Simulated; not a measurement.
# Sn: a two-dimensional strain map, part 2 of 2

The task, for Sn: map the energy over biaxial and axial strain.

DFT r2SCAN, scalar-relativistic, plane waves, PAW. Earlier steps stand in the parts before.

## Step 15: At p = -0.015, q = 0.000

File input.yaml:

```yaml
crystal:
  lattice:
    - [-1.56688875, 1.56688875, 2.91565]
    - [1.56688875, -1.56688875, 2.91565]
    - [1.56688875, 1.56688875, -2.91565]
  atoms:
    - { symbol: Sn, position: [0.0, 0.0, 0.0] }
basis:
  ecutwfc: 500
kpoints:
  mp_grid: { grid: [20, 20, 20] }
hamiltonian:
  xc: r2scan
scf:
  occupations: { method: gaussian, width: 0.15 }
output:
  forces: true
  stress: true
  eigenvalues: true
```

Run with:

```bash
dft run input.yaml --threads 1 --pin off --max-ram 2560MiB --backend cpu --events-out ev --progress --plain --runs-dir out
```

The log of the run (excerpt; [...] marks lines left out):

```text
Warning: RAYON_NUM_THREADS=1 ignored (pool sized by the plan → 1); use --threads N
[...]
Pseudopotentials: kind: paw
Pseudopotential: Sn, paw, valence charge 14, recommended cutoff 500 eV (meta_gga), Sn.paw
Functional definition: r2SCAN
[...]
Crystal: 1 atoms, lattice volume = 28.633 Å³
Basis set: ecut = 500 eV, 747 PW (Γ), exchange–correlation on 108×108×108 points (64 copies of the dense FFT grid, shifted against one another)
[...]
Fermi energy:    10.072501 eV
[...]
--- Forces (eV/Å), atoms counted from 1 ---
  atom   1  Sn    -0.00000000     0.00000000     0.00000000
[...]
--- Stress (GPa, compression-positive) ---
       -0.823452      -0.000000       0.000000
       -0.000000      -0.823452       0.000000
        0.000000      -0.000000      -2.759797
  P = ⅓ Tr σ = -1.4689 GPa (-14.689 kbar)
--- Band table (eV; the first three rows and the last of 641) ---
  k-point 0: bands = ["-12.3812", "-12.2889", "-12.1735", "-12.1735", "-12.0653", "-1.2752", "16.1070", "18.0357", "18.0357", "21.0700", "21.7041"]
[...]
```

Wall time 26 s (1 thread of Arm Neoverse V1, shared host); peak memory 0.57 GiB.

## Step 16: p = -0.015, q = 0.030

File input.yaml:

```yaml
crystal:
  lattice:
    - [-1.56688875, 1.56688875, 3.0031195]
    - [1.56688875, -1.56688875, 3.0031195]
    - [1.56688875, 1.56688875, -3.0031195]
  atoms:
    - { symbol: Sn, position: [0.0, 0.0, 0.0] }
basis:
  ecutwfc: 500
kpoints:
  mp_grid: { grid: [20, 20, 20] }
hamiltonian:
  xc: r2scan
scf:
  occupations: { method: gaussian, width: 0.15 }
output:
  forces: true
  stress: true
  eigenvalues: true
  write_density: true
  write_potential: true
  elf: true
  volumetric_format: npy
```

Run with:

```bash
dft run input.yaml --threads 1 --pin off --max-ram 2560MiB --backend cpu --events-out ev --progress --plain --runs-dir out
```

The log of the run (excerpt; [...] marks lines left out):

```text
[...]
SCF converged after 6 iterations
Free energy (F): -6038.357699 eV
[...]
E sigma→0 (E₀):  -6038.354295 eV
Entropy (-TS):   -0.006808 eV (-6.808 meV/atom)
Fermi energy:    9.626992 eV
[...]
--- Forces (eV/Å), atoms counted from 1 ---
  atom   1  Sn    -0.00000000     0.00000000    -0.00000000
[...]
--- Stress (GPa, compression-positive) ---
       -1.682365       0.000000       0.000000
        0.000000      -1.682365       0.000000
        0.000000       0.000000      -3.736221
  P = ⅓ Tr σ = -2.3670 GPa (-23.670 kbar)
--- Band table (eV; the first three rows and the last of 641) ---
  k-point 0: bands = ["-12.7911", "-12.7064", "-12.5787", "-12.5787", "-12.4705", "-1.4941", "15.0101", "17.4520", "17.4520", "19.8076", "21.1135"]
[...]
```

It took 34 s on 1 thread of Arm Neoverse V1, shared host; peak memory 0.61 GiB.

The maps below are laid out on this run's own conventional cell (a, b, c = 3.134, 3.134, 6.006 Å).

Density in a lattice plane of the grid's cell (edges 3.13 and 6.01 Å, at 0.000 of the third edge), which holds Sn.

Ten even steps from '0' (0.05 e/Å³) to '9' (16.59 e/Å³):
```
642000000024
110000000001
000000000000
000000000000
000000000000
000000000000
000000000000
000000000000
000000000000
000000000000
000000000000
000000000000
000000000000
000000000000
000000000000
000000000000
000000000000
110000000001
642000000024
973000000037
```
Columns run along the first of these edges and rows up along the second, over one cell in 12 and 20 even steps from the bottom left corner. Atoms in the plane (fractional): Sn at (0.00, 0.00).

ELF in the same plane.

Values, 12 rows by 6 columns:
```
0.09 0.25 0.36 0.45 0.36 0.25
0.33 0.33 0.38 0.30 0.38 0.33
0.31 0.28 0.21 0.19 0.21 0.28
0.11 0.14 0.24 0.30 0.24 0.14
0.08 0.17 0.37 0.45 0.37 0.17
0.08 0.20 0.42 0.49 0.42 0.20
0.08 0.17 0.37 0.45 0.37 0.17
0.11 0.14 0.24 0.30 0.24 0.14
0.31 0.28 0.21 0.19 0.21 0.28
0.33 0.33 0.38 0.30 0.38 0.33
0.09 0.25 0.36 0.45 0.36 0.25
0.00 0.10 0.35 0.49 0.35 0.10
```
Columns run along the first of these edges and rows up along the second, over one cell in 6 and 12 even steps from the bottom left corner. Atoms in the plane (fractional): Sn at (0.00, 0.00).

Both are smooth fields of the valence electrons: close to the nuclei they are not physical.

Outside the cores ELF peaks at 0.49 on the Sn–Sn line, 1.6 Å from Sn.

## Step 17: At p = 0.000, q = -0.015

File input.yaml:

```yaml
crystal:
  lattice:
    - [-1.59075, 1.59075, 2.87191525]
    - [1.59075, -1.59075, 2.87191525]
    - [1.59075, 1.59075, -2.87191525]
  atoms:
    - { symbol: Sn, position: [0.0, 0.0, 0.0] }
basis:
  ecutwfc: 500
kpoints:
  mp_grid: { grid: [20, 20, 20] }
hamiltonian:
  xc: r2scan
scf:
  occupations: { method: gaussian, width: 0.15 }
output:
  forces: true
  stress: true
  eigenvalues: true
```

Run with:

```bash
dft run input.yaml --threads 1 --pin off --max-ram 2560MiB --backend cpu --events-out ev --progress --plain --runs-dir out
```

The log of the run (excerpt; [...] marks lines left out):

```text
[...]
SCF converged after 6 iterations
Free energy (F): -6038.375398 eV
[...]
E sigma→0 (E₀):  -6038.372408 eV
Entropy (-TS):   -0.005979 eV (-5.979 meV/atom)
Fermi energy:    9.876506 eV
[...]
--- Forces (eV/Å), atoms counted from 1 ---
  atom   1  Sn    -0.00000000     0.00000000     0.00000000
[...]
--- Stress (GPa, compression-positive) ---
       -1.985601      -0.000000      -0.000000
       -0.000000      -1.985601      -0.000000
        0.000000       0.000000      -2.982684
  P = ⅓ Tr σ = -2.3180 GPa (-23.180 kbar)
--- Band table (eV; the first three rows and the last of 641) ---
  k-point 0: bands = ["-12.5562", "-12.4742", "-12.3850", "-12.3850", "-12.2857", "-1.3678", "16.2424", "17.6367", "17.6367", "21.3727", "21.4904"]
[...]
```

It took 26 s on 1 thread of Arm Neoverse V1, shared host; peak memory 0.58 GiB.

## Step 18: At p = 0.000, q = 0.015

Changes to input.yaml since step 17:

```diff
@@ -2,5 +2,5 @@
   lattice:
-    - [-1.59075, 1.59075, 2.87191525]
-    - [1.59075, -1.59075, 2.87191525]
-    - [1.59075, 1.59075, -2.87191525]
+    - [-1.59075, 1.59075, 2.95938475]
+    - [1.59075, -1.59075, 2.95938475]
+    - [1.59075, 1.59075, -2.95938475]
   atoms:
```

Run with:

```bash
dft run input.yaml --threads 1 --pin off --max-ram 2560MiB --backend cpu --events-out ev --progress --plain --runs-dir out
```

The log of the run (excerpt; [...] marks lines left out):

```text
[...]
SCF converged after 6 iterations
Free energy (F): -6038.355803 eV
[...]
E sigma→0 (E₀):  -6038.352596 eV
Entropy (-TS):   -0.006414 eV (-6.414 meV/atom)
Fermi energy:    9.436572 eV
[...]
--- Forces (eV/Å), atoms counted from 1 ---
  atom   1  Sn     0.00000000     0.00000000     0.00000000
[...]
--- Stress (GPa, compression-positive) ---
       -2.773047       0.000000      -0.000000
        0.000000      -2.773047      -0.000000
        0.000000       0.000000      -4.070519
  P = ⅓ Tr σ = -3.2055 GPa (-32.055 kbar)
--- Band table (eV; the first three rows and the last of 641) ---
  k-point 0: bands = ["-12.9671", "-12.8937", "-12.7910", "-12.7910", "-12.6913", "-1.5833", "15.1653", "17.0424", "17.0424", "20.1765", "20.7699"]
[...]
```

Wall time 26 s (1 thread of Arm Neoverse V1, shared host); peak memory 0.62 GiB.

## Step 19: p = 0.015, q = -0.030

Changes to input.yaml since step 18:

```diff
@@ -2,5 +2,5 @@
   lattice:
-    - [-1.59075, 1.59075, 2.95938475]
-    - [1.59075, -1.59075, 2.95938475]
-    - [1.59075, 1.59075, -2.95938475]
+    - [-1.61461125, 1.61461125, 2.8281805]
+    - [1.61461125, -1.61461125, 2.8281805]
+    - [1.61461125, 1.61461125, -2.8281805]
   atoms:
```

Run with:

```bash
dft run input.yaml --threads 1 --pin off --max-ram 2560MiB --backend cpu --events-out ev --progress --plain --runs-dir out
```

The log of the run (excerpt; [...] marks lines left out):

```text
[...]
SCF converged after 6 iterations
Free energy (F): -6038.370996 eV
[...]
E sigma→0 (E₀):  -6038.367938 eV
Entropy (-TS):   -0.006116 eV (-6.116 meV/atom)
Fermi energy:    9.695899 eV
[...]
--- Forces (eV/Å), atoms counted from 1 ---
  atom   1  Sn    -0.00000000     0.00000000     0.00000000
[...]
--- Stress (GPa, compression-positive) ---
       -2.860996      -0.000000       0.000000
       -0.000000      -2.860996       0.000000
        0.000000       0.000000      -3.427026
  P = ⅓ Tr σ = -3.0497 GPa (-30.497 kbar)
--- Band table (eV; the first three rows and the last of 641) ---
  k-point 0: bands = ["-12.7247", "-12.6519", "-12.5861", "-12.5861", "-12.4944", "-1.4578", "16.3206", "17.2672", "17.2672", "21.0804", "21.3287"]
[...]
```

Wall time 26 s (1 thread of Arm Neoverse V1, shared host); peak memory 0.58 GiB.

## Step 20: Point p = 0.015, q = 0.000

Changes to input.yaml since step 19:

```diff
@@ -2,5 +2,5 @@
   lattice:
-    - [-1.61461125, 1.61461125, 2.8281805]
-    - [1.61461125, -1.61461125, 2.8281805]
-    - [1.61461125, 1.61461125, -2.8281805]
+    - [-1.61461125, 1.61461125, 2.91565]
+    - [1.61461125, -1.61461125, 2.91565]
+    - [1.61461125, 1.61461125, -2.91565]
   atoms:
```

Run with:

```bash
dft run input.yaml --threads 1 --pin off --max-ram 2560MiB --backend cpu --events-out ev --progress --plain --runs-dir out
```

The log of the run (excerpt; [...] marks lines left out):

```text
[...]
SCF converged after 6 iterations
Free energy (F): -6038.349172 eV
[...]
E sigma→0 (E₀):  -6038.346024 eV
Entropy (-TS):   -0.006296 eV (-6.296 meV/atom)
Fermi energy:    9.253518 eV
[...]
--- Forces (eV/Å), atoms counted from 1 ---
  atom   1  Sn    -0.00000000    -0.00000000     0.00000000
[...]
--- Stress (GPa, compression-positive) ---
       -3.720446       0.000000       0.000000
        0.000000      -3.720446      -0.000000
        0.000000       0.000000      -4.253652
  P = ⅓ Tr σ = -3.8982 GPa (-38.982 kbar)
--- Band table (eV; the first three rows and the last of 641) ---
  k-point 0: bands = ["-13.1376", "-13.0721", "-12.9921", "-12.9921", "-12.9014", "-1.6706", "15.2812", "16.6611", "16.6611", "20.4626", "20.5746"]
[...]
```

It took 26 s on 1 thread of Arm Neoverse V1, shared host; peak memory 0.62 GiB.

## Step 21: Point p = 0.015, q = 0.030

Changes to input.yaml since step 20:

```diff
@@ -2,5 +2,5 @@
   lattice:
-    - [-1.61461125, 1.61461125, 2.91565]
-    - [1.61461125, -1.61461125, 2.91565]
-    - [1.61461125, 1.61461125, -2.91565]
+    - [-1.61461125, 1.61461125, 3.0031195]
+    - [1.61461125, -1.61461125, 3.0031195]
+    - [1.61461125, 1.61461125, -3.0031195]
   atoms:
```

Run with:

```bash
dft run input.yaml --threads 1 --pin off --max-ram 2560MiB --backend cpu --events-out ev --progress --plain --runs-dir out
```

The log of the run (excerpt; [...] marks lines left out):

```text
Warning: RAYON_NUM_THREADS=1 ignored (pool sized by the plan → 1); use --threads N
[...]
[... 3 set-up lines as earlier in the session ...]
[...]
Crystal: 1 atoms, lattice volume = 31.316 Å³
Basis set: ecut = 500 eV, 779 PW (Γ), exchange–correlation on 120×120×120 points (64 copies of the dense FFT grid, shifted against one another)
[...]
Fermi energy:    8.840808 eV
[...]
--- Forces (eV/Å), atoms counted from 1 ---
  atom   1  Sn    -0.00000000    -0.00000000     0.00000000
[...]
--- Stress (GPa, compression-positive) ---
       -4.314272      -0.000000       0.000000
       -0.000000      -4.314272       0.000000
       -0.000000       0.000000      -5.055090
  P = ⅓ Tr σ = -4.5612 GPa (-45.612 kbar)
--- Band table (eV; the first three rows and the last of 641) ---
  k-point 0: bands = ["-13.5259", "-13.4695", "-13.3777", "-13.3777", "-13.2852", "-1.8757", "14.2753", "16.1005", "16.1005", "19.3249", "19.8910"]
[...]
```

Run time: 27 s. Hardware: 1 thread of Arm Neoverse V1, shared host; peak memory 0.63 GiB.

## Step 22: Point p = 0.030, q = -0.015

Changes to input.yaml since step 21:

```diff
@@ -2,5 +2,5 @@
   lattice:
-    - [-1.61461125, 1.61461125, 3.0031195]
-    - [1.61461125, -1.61461125, 3.0031195]
-    - [1.61461125, 1.61461125, -3.0031195]
+    - [-1.6384725, 1.6384725, 2.87191525]
+    - [1.6384725, -1.6384725, 2.87191525]
+    - [1.6384725, 1.6384725, -2.87191525]
   atoms:
```

Run with:

```bash
dft run input.yaml --threads 1 --pin off --max-ram 2560MiB --backend cpu --events-out ev --progress --plain --runs-dir out
```

The log of the run (excerpt; [...] marks lines left out):

```text
[...]
SCF converged after 6 iterations
Free energy (F): -6038.339059 eV
[...]
E sigma→0 (E₀):  -6038.335830 eV
Entropy (-TS):   -0.006457 eV (-6.457 meV/atom)
Fermi energy:    9.085104 eV
[...]
--- Forces (eV/Å), atoms counted from 1 ---
  atom   1  Sn    -0.00000000     0.00000000     0.00000000
[...]
--- Stress (GPa, compression-positive) ---
       -4.384709       0.000000      -0.000000
        0.000000      -4.384709      -0.000000
       -0.000000      -0.000000      -4.635087
  P = ⅓ Tr σ = -4.4682 GPa (-44.682 kbar)
--- Band table (eV; the first three rows and the last of 641) ---
  k-point 0: bands = ["-13.3004", "-13.2420", "-13.1824", "-13.1824", "-13.0992", "-1.7552", "15.3466", "16.3079", "16.3079", "20.1922", "20.6641"]
[...]
```

It took 26 s on 1 thread of Arm Neoverse V1, shared host; peak memory 0.59 GiB.

## Step 23: At p = 0.030, q = 0.015

Changes to input.yaml since step 22:

```diff
@@ -2,5 +2,5 @@
   lattice:
-    - [-1.6384725, 1.6384725, 2.87191525]
-    - [1.6384725, -1.6384725, 2.87191525]
-    - [1.6384725, 1.6384725, -2.87191525]
+    - [-1.6384725, 1.6384725, 2.95938475]
+    - [1.6384725, -1.6384725, 2.95938475]
+    - [1.6384725, 1.6384725, -2.95938475]
   atoms:
```

Run with:

```bash
dft run input.yaml --threads 1 --pin off --max-ram 2560MiB --backend cpu --events-out ev --progress --plain --runs-dir out
```

The log of the run (excerpt; [...] marks lines left out):

```text
Warning: RAYON_NUM_THREADS=1 ignored (pool sized by the plan → 1); use --threads N
[...]
[... 3 set-up lines as earlier in the session ...]
[...]
Crystal: 1 atoms, lattice volume = 31.779 Å³
Basis set: ecut = 500 eV, 795 PW (Γ), exchange–correlation on 120×120×120 points (64 copies of the dense FFT grid, shifted against one another)
[...]
Fermi energy:    8.667676 eV
[...]
--- Forces (eV/Å), atoms counted from 1 ---
  atom   1  Sn    -0.00000000    -0.00000000     0.00000000
[...]
--- Stress (GPa, compression-positive) ---
       -5.060366      -0.000000      -0.000000
       -0.000000      -5.060366       0.000000
       -0.000000       0.000000      -5.216826
  P = ⅓ Tr σ = -5.1125 GPa (-51.125 kbar)
--- Band table (eV; the first three rows and the last of 641) ---
  k-point 0: bands = ["-13.6912", "-13.6406", "-13.5687", "-13.5687", "-13.4850", "-1.9580", "14.3744", "15.7362", "15.7362", "19.6060", "19.6984"]
[...]
```

Wall time 27 s (1 thread of Arm Neoverse V1, shared host); peak memory 0.63 GiB.

## Step 24: At p = -0.015, q = -0.015

Changes to input.yaml since step 23:

```diff
@@ -2,5 +2,5 @@
   lattice:
-    - [-1.6384725, 1.6384725, 2.95938475]
-    - [1.6384725, -1.6384725, 2.95938475]
-    - [1.6384725, 1.6384725, -2.95938475]
+    - [-1.56688875, 1.56688875, 2.87191525]
+    - [1.56688875, -1.56688875, 2.87191525]
+    - [1.56688875, 1.56688875, -2.87191525]
   atoms:
```

Run with:

```bash
dft run input.yaml --threads 1 --pin off --max-ram 2560MiB --backend cpu --events-out ev --progress --plain --runs-dir out
```

The log of the run (excerpt; [...] marks lines left out):

```text
[...]
SCF converged after 6 iterations
Free energy (F): -6038.381831 eV
[...]
E sigma→0 (E₀):  -6038.378838 eV
Entropy (-TS):   -0.005985 eV (-5.985 meV/atom)
Fermi energy:    10.301813 eV
[...]
--- Forces (eV/Å), atoms counted from 1 ---
  atom   1  Sn    -0.00000000     0.00000000     0.00000000
[...]
--- Stress (GPa, compression-positive) ---
       -0.346858       0.000000       0.000000
        0.000000      -0.346858       0.000000
        0.000000      -0.000000      -2.056275
  P = ⅓ Tr σ = -0.9167 GPa (-9.167 kbar)
--- Band table (eV; the first three rows and the last of 641) ---
  k-point 0: bands = ["-12.1669", "-12.0702", "-11.9623", "-11.9623", "-11.8539", "-1.1628", "16.6781", "18.3446", "18.3446", "21.7451", "22.0161"]
[...]
```

Wall time 26 s (1 thread of Arm Neoverse V1, shared host); peak memory 0.57 GiB.

## Step 25: At p = -0.015, q = 0.015

Changes to input.yaml since step 24:

```diff
@@ -2,5 +2,5 @@
   lattice:
-    - [-1.56688875, 1.56688875, 2.87191525]
-    - [1.56688875, -1.56688875, 2.87191525]
-    - [1.56688875, 1.56688875, -2.87191525]
+    - [-1.56688875, 1.56688875, 2.95938475]
+    - [1.56688875, -1.56688875, 2.95938475]
+    - [1.56688875, 1.56688875, -2.95938475]
   atoms:
```

Run with:

```bash
dft run input.yaml --threads 1 --pin off --max-ram 2560MiB --backend cpu --events-out ev --progress --plain --runs-dir out
```

The log of the run (excerpt; [...] marks lines left out):

```text
Warning: RAYON_NUM_THREADS=1 ignored (pool sized by the plan → 1); use --threads N
[...]
[... 3 set-up lines as earlier in the session ...]
[...]
Crystal: 1 atoms, lattice volume = 29.063 Å³
Basis set: ecut = 500 eV, 755 PW (Γ), exchange–correlation on 108×108×108 points (64 copies of the dense FFT grid, shifted against one another)
[...]
Fermi energy:    9.846359 eV
[...]
--- Forces (eV/Å), atoms counted from 1 ---
  atom   1  Sn     0.00000000     0.00000000     0.00000000
[...]
--- Stress (GPa, compression-positive) ---
       -1.267395      -0.000000      -0.000000
       -0.000000      -1.267395      -0.000000
       -0.000000       0.000000      -3.315325
  P = ⅓ Tr σ = -1.9500 GPa (-19.500 kbar)
--- Band table (eV; the first three rows and the last of 641) ---
  k-point 0: bands = ["-12.5892", "-12.5008", "-12.3790", "-12.3790", "-12.2707", "-1.3856", "15.5505", "17.7384", "17.7384", "20.4247", "21.4035"]
[...]
```

It took 26 s on 1 thread of Arm Neoverse V1, shared host; peak memory 0.58 GiB.

## Step 26: At p = 0.015, q = -0.015

Changes to input.yaml since step 25:

```diff
@@ -2,5 +2,5 @@
   lattice:
-    - [-1.56688875, 1.56688875, 2.95938475]
-    - [1.56688875, -1.56688875, 2.95938475]
-    - [1.56688875, 1.56688875, -2.95938475]
+    - [-1.61461125, 1.61461125, 2.87191525]
+    - [1.61461125, -1.61461125, 2.87191525]
+    - [1.61461125, 1.61461125, -2.87191525]
   atoms:
```

Run with:

```bash
dft run input.yaml --threads 1 --pin off --max-ram 2560MiB --backend cpu --events-out ev --progress --plain --runs-dir out
```

The log of the run (excerpt; [...] marks lines left out):

```text
[...]
SCF converged after 6 iterations
Free energy (F): -6038.360663 eV
[...]
E sigma→0 (E₀):  -6038.357560 eV
Entropy (-TS):   -0.006205 eV (-6.205 meV/atom)
Fermi energy:    9.472339 eV
[...]
--- Forces (eV/Å), atoms counted from 1 ---
  atom   1  Sn    -0.00000000     0.00000000     0.00000000
[...]
--- Stress (GPa, compression-positive) ---
       -3.333719       0.000000       0.000000
        0.000000      -3.333719      -0.000000
       -0.000000       0.000000      -3.827743
  P = ⅓ Tr σ = -3.4984 GPa (-34.984 kbar)
--- Band table (eV; the first three rows and the last of 641) ---
  k-point 0: bands = ["-12.9343", "-12.8649", "-12.7917", "-12.7917", "-12.7008", "-1.5652", "15.7979", "16.9582", "16.9582", "20.7655", "21.1629"]
[...]
```

It took 26 s on 1 thread of Arm Neoverse V1, shared host; peak memory 0.58 GiB.

## Step 27: p = 0.015, q = 0.015

Changes to input.yaml since step 26:

```diff
@@ -2,5 +2,5 @@
   lattice:
-    - [-1.61461125, 1.61461125, 2.87191525]
-    - [1.61461125, -1.61461125, 2.87191525]
-    - [1.61461125, 1.61461125, -2.87191525]
+    - [-1.61461125, 1.61461125, 2.95938475]
+    - [1.61461125, -1.61461125, 2.95938475]
+    - [1.61461125, 1.61461125, -2.95938475]
   atoms:
```

Run with:

```bash
dft run input.yaml --threads 1 --pin off --max-ram 2560MiB --backend cpu --events-out ev --progress --plain --runs-dir out
```

The log of the run (excerpt; [...] marks lines left out):

```text
[...]
SCF converged after 6 iterations
Free energy (F): -6038.336444 eV
[...]
E sigma→0 (E₀):  -6038.333197 eV
Entropy (-TS):   -0.006495 eV (-6.495 meV/atom)
Fermi energy:    9.043435 eV
[...]
--- Forces (eV/Å), atoms counted from 1 ---
  atom   1  Sn    -0.00000000     0.00000000     0.00000000
[...]
--- Stress (GPa, compression-positive) ---
       -4.035211       0.000000       0.000000
        0.000000      -4.035211       0.000000
        0.000000      -0.000000      -4.684821
  P = ⅓ Tr σ = -4.2517 GPa (-42.517 kbar)
--- Band table (eV; the first three rows and the last of 641) ---
  k-point 0: bands = ["-13.3346", "-13.2736", "-13.1875", "-13.1875", "-13.0960", "-1.7741", "14.7730", "16.3754", "16.3754", "19.9356", "20.1714"]
[...]
```

It took 26 s on 1 thread of Arm Neoverse V1, shared host; peak memory 0.63 GiB.

## Step 28: All points together

Energy above the undisturbed cell in meV/atom; points alike by symmetry are filled in, and a dash was not computed:

```
 p \ q  -0.030  -0.015  0.000  0.015  0.030
-0.030   -13.8   -12.3   -8.5   -3.0    4.0
-0.015   -20.0   -15.5   -9.0   -0.8    8.7
 0.000   -16.5    -9.0    0.0   10.6   22.4
 0.015    -4.6     5.7   17.2   29.9   43.8
 0.030    14.2    27.3   41.3   56.1   71.9
```

Pressure in GPa:

```
 p \ q  -0.030  -0.015  0.000  0.015  0.030
-0.030     1.4     0.7    0.1   -0.4   -0.9
-0.015    -0.3    -0.9   -1.5   -2.0   -2.4
 0.000    -1.8    -2.3   -2.8   -3.2   -3.6
 0.015    -3.0    -3.5   -3.9   -4.3   -4.6
 0.030    -4.1    -4.5   -4.8   -5.1   -5.4
```

## Step 29: Outcome

The summary covers parts 1 to 2.

| quantity | value |
| --- | --- |
| highest point | 71.9 meV/atom at (p, q) = (0.030, 0.030) |
| lowest point away from the origin | -20.0 meV/atom at (-0.015, -0.030) |

**Reading.** Of the points run, the lowest is (-0.015, -0.030), 20.0 meV/atom below the undisturbed cell, which was taken as given and not relaxed at this level. At |p| = |q| = 0.030, points where p and q have the same sign cost 29.0 meV/atom on average, those of opposite sign 9.1: stretching in the plane is cheaper with a contraction along z.
